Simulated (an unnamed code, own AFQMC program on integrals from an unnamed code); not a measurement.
# GeNH₄ (doublet): AFQMC on the coupled-cluster ladder at distance Ge1–N2 = 3.002 Å, 6-31G, part 2 of 2

unnamed code, Gaussian basis, and an in-house AFQMC program on its integrals; all values are calculated; 6-31G, frozen cores. The steps go on from the part before.

## (12) CCSDT(Q) on UHF

Input file in.yaml:

```yaml
crystal:
  periodic: [false, false, false]
  atoms:
    - {symbol: Ge, position_ang: [0.000000, 0.027321, 0.483633]}
    - {symbol: N, position_ang: [0.000000, -0.199015, -2.509822]}
    - {symbol: H, position_ang: [0.000000, 1.477141, 1.008993]}
    - {symbol: H, position_ang: [1.257753, -0.708644, 0.971057]}
    - {symbol: H, position_ang: [-1.257753, -0.708644, 0.971057]}
    - {symbol: H, position_ang: [0.000000, 0.736751, -2.928076]}
basis:
  gaussian: {orbitals: 6-31G}
magnetization: {spin_polarized: true, initial_magnetization: 1}
correlation: {method: ccsdt_q, electrons: outside_noble_gas}
```

The run is started by

```sh
$ dft run in.yaml --threads 1 --pin off --events-out ev --progress --plain --max-ram 1382MiB
```

Log (excerpt; [...] marks lines left out):

```text
Functional definition: HF
  name "HF"
  cite "Fock, Z. Phys. 61, 126 (1930) doi:10.1007/BF01340294"
  parent pbe
[...]
881 factors; integrals over basis functions are off by at most 9.7e-8 eV
[...]
mean field -58005.30448687 eV, -2131.6556224850 hartree, gradient 1.8e-6 eV, S^2 1.652446; 15 other end points of the search recorded, 0 dependent functions left out
determinant -58005.30448687 eV, -2131.6556224850 hartree, with singles and doubles -58009.24025420 eV, -2131.8002592666 hartree
determinant -58004.33901454 eV, -2131.6201420311 hartree, with singles and doubles -58008.86475297 eV, -2131.7864598510 hartree
determinant -58003.80532196 eV, -2131.6005291908 hartree, with singles and doubles -58008.04059273 eV, -2131.7561725209 hartree
determinant -58002.67176826 eV, -2131.5588718606 hartree, with singles and doubles -58007.15074894 eV, -2131.7234713645 hartree
determinant -58002.09661381 eV, -2131.5377353244 hartree, with singles and doubles -58006.49402145 eV, -2131.6993370743 hartree
determinant -58005.30448687 eV, -2131.6556224850 hartree, with singles and doubles -58009.29713536 eV, -2131.8023496106 hartree
determinant -58004.33901454 eV, -2131.6201420311 hartree, with singles and doubles -58009.09604274 eV, -2131.7949595933 hartree
determinant -58003.28085872 eV, -2131.5812555221 hartree, with singles and doubles -58009.17099704 eV, -2131.7977141128 hartree
15 core orbitals not correlated: weight in the atoms' cores, before any rotation towards them, 0.998 or more for the frozen orbitals, at most 0.001 for the correlated occupied ones
reference -58005.30448687 eV, -2131.6556224850 hartree; 7, 6 occupied and 24, 25 virtual orbitals, 881 factors
second order -2.96829814 eV of doubles, -0.00000000 eV of singles
cycle   1  -3.55422804 eV  change   -5.9e-1 eV  update   7.0e-2
[...]
cycle  38  -4.16143646 eV  change   -2.4e-7 eV  update   1.6e-7
perturbative correction -0.01567382 eV, -0.0005760021 hartree
Total energy: -58009.48159715 eV, -2131.8091284563 hartree
```

It took 30 s on 1 thread of Arm Neoverse V2, shared host; peak memory 0.37 GiB.

From the report: ⟨S²⟩ of the determinant 1.652 (pure doublet: 0.75); correlation -4.1771 eV; T1 0.061; largest double amplitude 0.35. The determinant is far from a pure spin state, so its energy mixes those of several spin states (harmless only where they are near-degenerate, as at dissociation).

## (13) Phaseless AFQMC, single-determinant trial on UHF

It reads the integrals that the CCSD(T) run on this determinant wrote.

The run is started by

```sh
$ afqmc ham --method phaseless --trial hf --walkers 120 --populations 1 --least-time 40 --time-step 0.005 --steps-per-block 20 --equilibration-blocks 160 --max-blocks 600 --target-error 0.00258 --factor-cut 1e-05 --start spin_pure --seed 1431 --taylor-order 6
```

Log:

```text
orbitals 31  electrons 7 6  factors 240 of 510
reference energy -2131.65560800 Eh
CCSD correlation -0.14672566 Eh in 19 cycles, weight of the determinant in the CISD state 0.8283
energy of the start -2131.664607 Eh
 block  time / (1/Eh)  mean weight  energy / Eh
     1     0.100  1.0000  -2131.689740
     2     0.200  1.0012  -2131.710720
     3     0.300  1.0011  -2131.733212
     4     0.400  0.9998  -2131.747407
     5     0.500  1.0015  -2131.766638
     6     0.600  1.0004  -2131.771034
     7     0.700  0.9992  -2131.771845
     8     0.800  0.9999  -2131.773098
     9     0.900  1.0002  -2131.785186
    10     1.000  0.9990  -2131.796492
    15     1.500  0.9999  -2131.819087
    29     2.900  1.0010  -2131.813297
    43     4.300  1.0000  -2131.820208
    57     5.700  0.9995  -2131.805765
    71     7.100  0.9996  -2131.802384
    85     8.500  0.9999  -2131.817603
    99     9.900  0.9998  -2131.794894
   113    11.300  1.0006  -2131.791569
   127    12.700  1.0000  -2131.805527
   141    14.100  1.0008  -2131.831864
   155    15.500  1.0008  -2131.796775
   169    16.900  0.9996  -2131.799682
   183    18.300  0.9994  -2131.828638
   197    19.700  0.9998  -2131.793638
   211    21.100  0.9988  -2131.806083
   225    22.500  0.9999  -2131.814626
   239    23.900  1.0000  -2131.804001
   253    25.300  1.0018  -2131.822371
   267    26.700  0.9988  -2131.797175
   281    28.100  1.0000  -2131.797086
   295    29.500  1.0019  -2131.834358
   309    30.900  0.9999  -2131.806805
   323    32.300  0.9995  -2131.812634
   337    33.700  0.9993  -2131.811384
   351    35.100  1.0002  -2131.832921
   365    36.500  1.0000  -2131.816157
   379    37.900  0.9994  -2131.810366
   393    39.300  1.0005  -2131.805805
   407    40.700  1.0010  -2131.821785
   421    42.100  0.9990  -2131.793504
   435    43.500  0.9993  -2131.799539
   449    44.900  0.9978  -2131.797756
   463    46.300  1.0005  -2131.807670
   477    47.700  0.9999  -2131.816432
   491    49.100  0.9999  -2131.818503
   505    50.500  1.0018  -2131.817348
   519    51.900  0.9988  -2131.795057
   533    53.300  0.9995  -2131.805355
   547    54.700  1.0010  -2131.797482
blocks merged  error / Eh  count
     1  0.000643  400
     2  0.000850  200
     4  0.001098  100
     8  0.001340  50
    16  0.001437  25
    32  0.001626  12
energy -2131.808617 +/- 0.001437 Eh
```

Hardware: 1 thread of Arm Neoverse V2, shared host.

Energy -58009.4677 ± 0.0391 eV. Caveats: constraint bias not in the error.

## (14) AFQMC on the ladder

On the ROHF determinant, counted from CCSD(T) (a yardstick, not exact):

```tsv
level	energy (eV)	from CCSD(T) (kJ/mol)	statistical error (kJ/mol)
HF	-58003.2710	+594.6	
MP2	-58007.8863	+149.3	
CCSD	-58009.2237	+20.2	
CCSD(T)	-58009.4333	0.0	
Phaseless AFQMC, CISD trial, step 0.005, 60 walkers	-58009.3646	+6.6	2.0
```

On the UHF determinant, counted from CCSD(T) (a yardstick, not exact):

```tsv
level	energy (eV)	from CCSD(T) (kJ/mol)	statistical error (kJ/mol)
HF	-58005.3041	+393.5	
MP2	-58008.2723	+107.1	
CCSD	-58009.2967	+8.3	
CCSD(T)	-58009.3823	0.0	
Phaseless AFQMC, single-determinant trial, step 0.005, 120 walkers	-58009.4677	-8.2	3.8
```

The functionals' totals stand on their own zeros and serve differences with other points: PBE -58047.751 eV; r2SCAN -58057.046 eV; PBE0 -58049.461 eV; B3LYP -58059.905 eV; wB97M-V -58054.195 eV; B2PLYP -58044.569 eV.

## (15) Outcome

What follows sums up all 2 parts.

```
                                                     quantity              value
             Phaseless AFQMC, CISD trial on ROHF from CCSD(T)  +6.6 ± 2.0 kJ/mol
Phaseless AFQMC, single-determinant trial on UHF from CCSD(T)  -8.2 ± 3.8 kJ/mol
```

On ROHF the phaseless walk with the CISD trial lies +6.6 kJ/mol from CCSD(T), 3 times its error bar. Error bars are statistical and leave out the constraint, the time step and what remains of the start.
